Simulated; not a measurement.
# C₂H₇BO: reading failed and doubtful runs

Aim: try 3 inputs for C₂H₇BO as typed, read how each ends, and find what has to change.

The runs use an electronic-structure code, Gaussian basis; the settings change from run to run.

## (1) The relaxed structure

An earlier PBE0-D4 in a triple-zeta def2 set relaxation fixed the geometry.

11 atoms, charge 0, spin multiplicity 1.

Atoms are counted from 1 here; the program's logs count them from 0.

Bond lengths: B1–C2 1.550 Å, B1–H5 1.199 Å, B1–H6 1.197 Å, C2–C3 1.516 Å, C2–H7 1.107 Å, C2–H8 1.099 Å, C3–O4 1.413 Å, C3–H9 1.099 Å, C3–H10 1.092 Å, O4–H11 0.961 Å. Angles: C2–B1–H5 121.5°, C2–B1–H6 120.0°, H5–B1–H6 118.5°, B1–C2–C3 117.7°, B1–C2–H7 102.7°, B1–C2–H8 111.0°, C3–C2–H7 108.9°, C3–C2–H8 111.5°, H7–C2–H8 103.6°, C2–C3–O4 113.7°, C2–C3–H9 109.9°, C2–C3–H10 109.9°, O4–C3–H9 110.6°, O4–C3–H10 105.6°, H9–C3–H10 106.8°, C3–O4–H11 108.3°.

## (2) Try 1

Contents of in.yaml:

```yaml
crystal:
  periodic: [false, false, false]
  atoms:
    - {symbol: B, position_ang: [-0.147521, 3.106982, -2.115305]}
    - {symbol: C, position_ang: [-1.064218, 0.299245, -0.410581]}
    - {symbol: C, position_ang: [1.333037, -1.436887, 1.124431]}
    - {symbol: O, position_ang: [0.394909, -4.212985, 2.163931]}
    - {symbol: H, position_ang: [2.379706, 3.615121, -2.677657]}
    - {symbol: H, position_ang: [-1.989789, 4.767980, -3.002055]}
    - {symbol: H, position_ang: [-2.051226, -1.088082, -2.151786]}
    - {symbol: H, position_ang: [-2.918259, 0.751493, 1.072584]}
    - {symbol: H, position_ang: [2.273415, -0.125450, 2.925628]}
    - {symbol: H, position_ang: [3.123425, -1.893055, -0.412541]}
    - {symbol: H, position_ang: [-1.189598, -3.909759, 3.528891]}
basis:
  gaussian: {orbitals: def2-SVP, point_charges: [{charge: 1.00, position_ang: [5.495, 0.685, 0.501]}]}
magnetization: {spin_polarized: true, initial_magnetization: 2}
hamiltonian: {xc: {name: wPBEh}}
scf: {lower_state_search: full}
output: {forces: true}
```

Run with:

```bash
> dft run in.yaml --threads 2 --pin off --events-out ev --progress --plain --max-ram 4352MiB
```

Output:

```text
Functional definition: wPBEh
  name "wPBEh"
  cite "Heyd, Scuseria & Ernzerhof, J. Chem. Phys. 118, 8207 (2003) doi:10.1063/1.1564060"
  cite "Krukau, Vydrov, Izmaylov & Scuseria, J. Chem. Phys. 125, 224106 (2006) doi:10.1063/1.2404663"
  cite "Heyd & Scuseria, J. Chem. Phys. 120, 7274 (2004) doi:10.1063/1.1668634"
  cite "Ernzerhof & Perdew, J. Chem. Phys. 109, 3313 (1998) doi:10.1063/1.476928"
  cite "Perdew, Burke & Ernzerhof, Phys. Rev. Lett. 77, 3865 (1996) doi:10.1103/PhysRevLett.77.3865"
  parent pbe
  parameter a = 0.25
  parameter omega = 0.11/bohr
  exchange = wpbe_x - a*pbe_x_sr(omega) + a*exact_x_sr(omega)
  correlation = pbe_c
924 factors; integrals over basis functions are off by at most 9.3e-4 eV
88 factors; integrals over basis functions are off by at most 3.6e-6 eV
mean field evaluation 1: about -4819.3391 eV, gradient 6.0e1 eV
mean field evaluation 2: about -4819.3445 eV, gradient 6.0e1 eV
mean field evaluation 4: about -4669.1103 eV, gradient 1.3e2 eV
mean field evaluation 8: about -4854.6303 eV, gradient 1.0e1 eV
mean field evaluation 16: about -4859.9420 eV, gradient 1.7e-1 eV
mean field evaluation 32: about -4859.9829 eV, gradient 2.2e-5 eV
mean field evaluation 64: about -4715.9142 eV, gradient 8.6e1 eV
mean field evaluation 96: about -4860.7656 eV, gradient 6.6e-2 eV
mean field evaluation 128: about -4858.3586 eV, gradient 1.1e1 eV
mean field evaluation 160: about -4861.0668 eV, gradient 8.9e-1 eV
mean field evaluation 192: about -4840.8777 eV, gradient 2.0e1 eV
mean field evaluation 224: about -4850.4325 eV, gradient 1.1e1 eV
mean field evaluation 256: about -4855.1284 eV, gradient 1.7e1 eV
mean field evaluation 288: about -4847.9484 eV, gradient 2.1e1 eV
mean field evaluation 320: about -4835.1424 eV, gradient 2.4e1 eV
mean field evaluation 352: about -4846.0508 eV, gradient 2.0e1 eV
mean field evaluation 384: about -4857.5734 eV, gradient 5.9e0 eV
mean field evaluation 416: about -4858.9477 eV, gradient 7.2e-1 eV
mean field evaluation 448: about -4858.9463 eV, gradient 6.6e-1 eV
mean field evaluation 480: about -4859.8312 eV, gradient 5.0e-1 eV
mean field -4861.08928895 eV, -178.6417364043 hartree, gradient 1.6e-6 eV, S^2 6.629153; 15 other end points of the search recorded, 0 dependent functions left out
the calculation of the forces begins
reference -4861.08937718 eV, -178.6417396465 hartree; 17, 15 occupied and 74, 76 virtual orbitals, 924 factors
Total energy: -4861.08937718 eV, -178.6417396465 hartree
Atom 0 at    -0.147521     3.106982    -2.115305 Å, force     0.577961     0.126099    -0.159621 eV/Å
Atom 1 at    -1.064218     0.299245    -0.410581 Å, force    -0.610988    -0.077778    -0.105112 eV/Å
Atom 2 at     1.333037    -1.436887     1.124431 Å, force     0.572361     0.136837     0.008356 eV/Å
Atom 3 at     0.394909    -4.212985     2.163931 Å, force    -0.626315     0.344785     0.553109 eV/Å
Atom 4 at     2.379706     3.615121    -2.677657 Å, force    -0.782785    -0.170561     0.201894 eV/Å
Atom 5 at    -1.989789     4.767980    -3.002055 Å, force     0.189175    -0.227368     0.123580 eV/Å
Atom 6 at    -2.051226    -1.088082    -2.151786 Å, force     0.250628     0.367513     0.456175 eV/Å
Atom 7 at    -2.918259     0.751493     1.072584 Å, force     0.510800    -0.133565    -0.413317 eV/Å
Atom 8 at     2.273415    -0.125450     2.925628 Å, force    -0.231331    -0.370896    -0.514794 eV/Å
Atom 9 at     3.123425    -1.893055    -0.412541 Å, force    -0.514137     0.175610     0.505184 eV/Å
Atom 10 at    -1.189598    -3.909759     3.528891 Å, force     0.746842    -0.120544    -0.644332 eV/Å
Dipole moment:    -0.704333     0.150086     0.037980 e Å
```

Wall time 31 s (2 threads of Intel Xeon 6975P-C, shared host); peak memory 0.43 GiB.

What is wrong: It ended without an error, which proves nothing about the input. The geometry is stretched to more than twice its size. The shortest distance is 2.11 Å (O4–H11), against 0.96 Å in the relaxed molecule. It also asks for charge 0 and multiplicity 3, another species or state than the molecule above. Its energy is no property of the relaxed molecule. To mend it, use the relaxed coordinates, and remove the point charge, and set charge and spin to those of the species named.

## (3) Try 2

Contents of in.yaml:

```yaml
crystal:
  periodic: [false, false, false]
  atoms:
    - {symbol: B, position_ang: [-0.046939, 0.988585, -0.673051]}
    - {symbol: C, position_ang: [-0.338615, 0.081612, -0.130639]}
    - {symbol: C, position_ang: [0.424148, -0.457191, 0.357773]}
    - {symbol: O, position_ang: [0.125653, -1.340495, 0.688524]}
    - {symbol: H, position_ang: [0.649011, 0.985942, -0.851982]}
    - {symbol: H, position_ang: [-0.542670, 1.517084, -0.955199]}
    - {symbol: H, position_ang: [-0.559425, -0.296750, -0.586851]}
    - {symbol: H, position_ang: [-0.928537, 0.239111, 0.341277]}
    - {symbol: H, position_ang: [0.620022, -0.039916, 0.797899]}
    - {symbol: H, position_ang: [0.993817, -0.516288, -0.131263]}
    - {symbol: H, position_ang: [-0.378508, -1.244014, 0.962425]}
basis:
  gaussian: {orbitals: 6-31G}
hamiltonian: {xc: {name: wB97}}
output: {forces: true}
```

Same command.

Output:

```text
Functional definition: wB97
  name "wB97"
  cite "Chai & Head-Gordon, J. Chem. Phys. 128, 084106 (2008) doi:10.1063/1.2834918"
  cite "Becke, J. Chem. Phys. 107, 8554 (1997) doi:10.1063/1.475007"
  parameter omega = 0.4/bohr
  parameter cx1 = 1.13116
  parameter cx2 = -2.74915
  parameter cx3 = 12.0900
  parameter cx4 = -5.71642
  parameter css1 = -2.55352
  parameter css2 = 11.8926
  parameter css3 = -26.9452
  parameter css4 = 17.0927
  parameter cos1 = 3.99051
  parameter cos2 = -17.0066
  parameter cos3 = 1.07292
  parameter cos4 = 8.88211
  # The coefficients of nought are those of the uniform gas.
  exchange = spin_sum(e_x_unif_sr(omega)*poly(b97_u_x, 1, cx1, cx2, cx3, cx4)) + exact_x_lr(omega)
  correlation = spin_sum(e_c_pw_same_spin*poly(b97_u_same, 1, css1, css2, css3, css4))
      + integral(e_c_pw_opposite_spin*poly(b97_u_opposite, 1, cos1, cos2, cos3, cos4))
680 factors; integrals over basis functions are off by at most 5.5e-4 eV
308 factors; integrals over basis functions are off by at most 5.0e-6 eV
mean field evaluation 1: about -4821.0259 eV, gradient 6.8e1 eV
mean field evaluation 2: about -4827.1617 eV, gradient 4.1e1 eV
mean field evaluation 4: about -4829.9436 eV, gradient 1.3e0 eV
mean field evaluation 8: about -4829.9267 eV, gradient 1.4e-2 eV
mean field -4829.92667129 eV, -177.4965313280 hartree, gradient 1.1e-5 eV, S^2 0.000000; 0 other end points of the search recorded, 0 dependent functions left out
the calculation of the forces begins
reference -4829.92666580 eV, -177.4965311264 hartree; 16, 16 occupied and 34, 34 virtual orbitals, 680 factors
Total energy: -4829.92666580 eV, -177.4965311264 hartree
Atom 0 at    -0.046939     0.988585    -0.673051 Å, force   -13.249265    10.665378     0.952147 eV/Å
Atom 1 at    -0.338615     0.081612    -0.130639 Å, force    -1.054770    33.857848    27.862307 eV/Å
Atom 2 at     0.424148    -0.457191     0.357773 Å, force    11.818879   -11.304651   -26.011446 eV/Å
Atom 3 at     0.125653    -1.340495     0.688524 Å, force    59.793751   -74.019768   -17.989134 eV/Å
Atom 4 at     0.649011     0.985942    -0.851982 Å, force    43.664257     1.923630   -11.899462 eV/Å
Atom 5 at    -0.542670     1.517084    -0.955199 Å, force   -20.325309    22.516275   -11.462703 eV/Å
Atom 6 at    -0.559425    -0.296750    -0.586851 Å, force   -26.634400   -41.577699   -52.399695 eV/Å
Atom 7 at    -0.928537     0.239111     0.341277 Å, force   -23.357742     5.673433    17.165728 eV/Å
Atom 8 at     0.620022    -0.039916     0.797899 Å, force    24.475701    44.758941    49.130825 eV/Å
Atom 9 at     0.993817    -0.516288    -0.131263 Å, force    26.397559    -2.375663   -20.626889 eV/Å
Atom 10 at    -0.378508    -1.244014     0.962425 Å, force   -81.528662     9.882276    45.278322 eV/Å
Dipole moment:    -0.261040     0.152121     0.120258 e Å
```

It took 1.3 s on 2 threads of Intel Xeon 6975P-C, shared host; peak memory 0.43 GiB.

What is wrong: The run converged, but a converged run isn't a right one. The geometry is squeezed well below its size. The shortest distance is 0.58 Å (O4–H11), against 0.96 Å in the relaxed molecule. Its energy is no property of the relaxed molecule. Fix: use the relaxed coordinates.

## (4) Try 3

Contents of in.yaml:

```yaml
crystal:
  periodic: [false, false, false]
  atoms:
    - {symbol: B, position_ang: [-0.147521, 3.106982, -2.115305]}
    - {symbol: C, position_ang: [-1.064218, 0.299245, -0.410581]}
    - {symbol: C, position_ang: [1.333037, -1.436887, 1.124431]}
    - {symbol: O, position_ang: [0.394909, -4.212985, 2.163931]}
    - {symbol: H, position_ang: [2.379706, 3.615121, -2.677657]}
    - {symbol: H, position_ang: [-1.989789, 4.767980, -3.002055]}
    - {symbol: H, position_ang: [-2.051226, -1.088082, -2.151786]}
    - {symbol: H, position_ang: [-2.918259, 0.751493, 1.072584]}
    - {symbol: H, position_ang: [2.273415, -0.125450, 2.925628]}
    - {symbol: H, position_ang: [3.123425, -1.893055, -0.412541]}
    - {symbol: H, position_ang: [-1.189598, -3.909759, 3.528891]}
basis:
  gaussian: {orbitals: aug-pcseg-2}
hamiltonian: {xc: {name: PBE0}}
scf: {lower_state_search: full}
output: {forces: true}
```

Same command.

Output:

```text
Functional definition: PBE0
  name "PBE0"
  cite "Adamo & Barone, J. Chem. Phys. 110, 6158 (1999) doi:10.1063/1.478522"
  cite "Perdew, Burke & Ernzerhof, Phys. Rev. Lett. 77, 3865 (1996) doi:10.1103/PhysRevLett.77.3865"
  parent pbe
  parameter a = 0.25
  parameter kappa = 0.804
  parameter beta = 0.06672455060314922
  exchange = (1 - a)*pbe_x(kappa = kappa, mu = beta*pi^2/3) + a*exact_x
  correlation = pbe_c(beta = beta)
1230 factors; their error is unknown
mean field evaluation 1: about -4835.6721 eV, gradient 8.5e1 eV
mean field evaluation 2: about -4132.2457 eV, gradient 2.1e2 eV
mean field evaluation 4: about -4793.7430 eV, gradient 7.2e1 eV
mean field evaluation 8: about -4858.2319 eV, gradient 1.9e1 eV
mean field evaluation 16: about -4859.2813 eV, gradient 2.6e-4 eV
mean field evaluation 32: about -4858.4578 eV, gradient 1.4e1 eV
mean field evaluation 64: about -4858.5828 eV, gradient 8.9e-1 eV
mean field evaluation 96: about -4859.2583 eV, gradient 4.0e-1 eV
mean field evaluation 128: about -4852.7346 eV, gradient 1.0e1 eV
mean field -4859.28132922 eV, -178.5752951097 hartree, gradient 5.5e-6 eV, S^2 0.000000; 7 other end points of the search recorded, 0 dependent functions left out
the calculation of the forces begins
reference -4859.28142793 eV, -178.5752987372 hartree; 16, 16 occupied and 329, 329 virtual orbitals, 1230 factors
Total energy: -4859.28142793 eV, -178.5752987372 hartree
Atom 0 at    -0.147521     3.106982    -2.115305 Å, force     0.346773     0.953742    -0.658170 eV/Å
Atom 1 at    -1.064218     0.299245    -0.410581 Å, force    -2.340062    -0.770766    -0.232345 eV/Å
Atom 2 at     1.333037    -1.436887     1.124431 Å, force     1.973129     0.299771     0.284060 eV/Å
Atom 3 at     0.394909    -4.212985     2.163931 Å, force    -2.225662     1.197058     1.839607 eV/Å
Atom 4 at     2.379706     3.615121    -2.677657 Å, force    -1.398959    -0.334520     0.346825 eV/Å
Atom 5 at    -1.989789     4.767980    -3.002055 Å, force     0.978257    -0.964300     0.524222 eV/Å
Atom 6 at    -2.051226    -1.088082    -2.151786 Å, force     0.891002     1.349562     1.731103 eV/Å
Atom 7 at    -2.918259     0.751493     1.072584 Å, force     1.788826    -0.495868    -1.504826 eV/Å
Atom 8 at     2.273415    -0.125450     2.925628 Å, force    -0.824391    -1.258804    -1.716878 eV/Å
Atom 9 at     3.123425    -1.893055    -0.412541 Å, force    -1.693036     0.453366     1.545218 eV/Å
Atom 10 at    -1.189598    -3.909759     3.528891 Å, force     2.504123    -0.429240    -2.158816 eV/Å
Dipole moment:    -0.184069     1.111591    -0.385401 e Å
```

Wall time 41 s (2 threads of Intel Xeon 6975P-C, shared host); peak memory 1.4 GiB.

**Diagnosis.** The run converged, but a converged run isn't a right one. The geometry is stretched to more than twice its size. The shortest distance is 2.11 Å (O4–H11), against 0.96 Å in the relaxed molecule. Its energy is no property of the relaxed molecule. Cure: use the relaxed coordinates.

## (5) How the tries ended

```
try             level      ended                                                  cause   time
  1    wPBEh/def2-SVP  converged  the geometry is stretched to more than twice its size   31 s
  2        wB97/6-31G  converged           the geometry is squeezed well below its size  1.3 s
  3  PBE0/aug-pcseg-2  converged  the geometry is stretched to more than twice its size   41 s
```

3 converged. The dangerous case is the input that converges on a wrong geometry, charge, spin, basis or grid: often only a look at the input shows it.
